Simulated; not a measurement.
# Cu: a test of stability by relaxation

This session takes Cu and sets out to break the symmetry and see whether a relaxation comes back and disturb the structure and relax it again.

Program: an electronic-structure code. Level of theory: DFT PBEsol, scalar-relativistic, plane waves, PAW. These are calculated values, not measurements.

**1. The structure to begin with**

The structure is cubic, space group Fm-3m (No. 225). The conventional cell has a = 3.563 Å, b = 3.563 Å, c = 3.563 Å, α = 90.00°, β = 90.00°, γ = 90.00°. Around Cu (site symmetry m-3m) lie 12 Cu at 2.52 Å.

As a file:

```cif
data_structure
_symmetry_space_group_name_H-M 'P 1'
_symmetry_Int_Tables_number 1
_cell_length_a 2.5197
_cell_length_b 2.5197
_cell_length_c 2.5197
_cell_angle_alpha 60.000
_cell_angle_beta 60.000
_cell_angle_gamma 60.000
_cell_volume 11.31
loop_
_atom_site_label
_atom_site_type_symbol
_atom_site_fract_x
_atom_site_fract_y
_atom_site_fract_z
_atom_site_occupancy
Cu1 Cu 0.00000 0.00000 0.00000 1
```

It is the result of an earlier relaxation at this level (volume 11.31 Å³/atom; gap on the mesh: none (metal)).

**2. Zero of energy**

The reference gives a free energy of -6588.7744 eV, pressure 0.15 GPa, largest force 0.000 eV/Å and gap on the mesh none (metal). It was computed beforehand with the settings of the runs below.

**3. Breaking the symmetry**

Cell sheared at random, sigma 0.06. Displacements in the unstrained cell, with the mean shift removed:

```
atom  ux (Å)  uy (Å)  uz (Å)
 Cu1   0.000   0.000   0.000
```

Strain (xx, yy, zz, yz, xz, xy; engineering shear): (0.0298, -0.0223, -0.0075, -0.0055, 0.0718, -0.1673).

**4. Single point of the disturbed structure**

input.yaml

```yaml
crystal:
  lattice:
    - [-0.0851077897, 1.737076883, 1.7634401435]
    - [1.8987602545, -0.1539457293, 1.8322780831]
    - [1.6857223757, 1.5928769439, 0.0590921494]
  atoms:
    - { symbol: Cu, position: [0.0, 0.0, 0.0] }
basis:
  ecutwfc: 420
kpoints:
  mp_grid: { grid: [16, 16, 16] }
hamiltonian:
  xc: pbesol
scf:
  occupations: { method: gaussian, width: 0.15 }
output:
  forces: true
  stress: true
  eigenvalues: true
```

Command:

```sh
dft run input.yaml --threads 2 --pin off --max-ram 5120MiB --backend cpu --events-out ev --progress --plain --runs-dir out
```

The log of the run, shortened:

```text
Warning: RAYON_NUM_THREADS=2 ignored (pool sized by the plan → 2); use --threads N
[...]
Pseudopotentials: kind: paw
Pseudopotential: Cu, paw, valence charge 19, recommended cutoff 420 eV (normal), Cu.paw
Functional definition: PBEsol
[...]
Crystal: 1 atoms, lattice volume = 11.211 Å³
Basis set: ecut = 420 eV, 213 PW (Γ), exchange–correlation on 36×36×32 points (8 copies of the dense FFT grid, shifted against one another)
Bands: 14, of which v1, the nominal top of the filled ones, is band 10 counted from 1 (9 counted from 0)
Symmetry: 2 space group operations
Space group: P-1 (ITA 2), of the structure as read, at distance tolerance 2.2e-5 Å
k-points: 2052 of 4096
[...]
SCF converged after 6 iterations
Free energy (F): -6588.663597 eV
[...]
E sigma→0 (E₀):  -6588.661916 eV
Entropy (-TS):   -0.003362 eV (-3.362 meV/atom)
Fermi energy:    17.762629 eV
[...]
--- Forces (eV/Å), atoms counted from 1 ---
  atom   1  Cu     0.00000000     0.00000000     0.00000000
[...]
--- Stress (GPa, compression-positive) ---
        8.026835      16.152405      -5.391958
       16.152405       9.369959       2.209309
       -5.391958       2.209309       1.444837
  P = ⅓ Tr σ = 6.2805 GPa (62.805 kbar)
--- Band table (eV; the first three rows and the last of 2052) ---
  k-point 0: bands = ["-94.6754", "-52.1318", "-52.1176", "-52.0940", "7.8849", "13.9875", "14.2744", "15.0269", "15.5234", "15.6997", "37.7560", "40.8283", "42.3891", "45.3260"]
[...]
```

Wall time 11 s (2 threads of Arm Neoverse V1, shared host); peak memory 0.6 GiB.

[end of part 1 of 3]
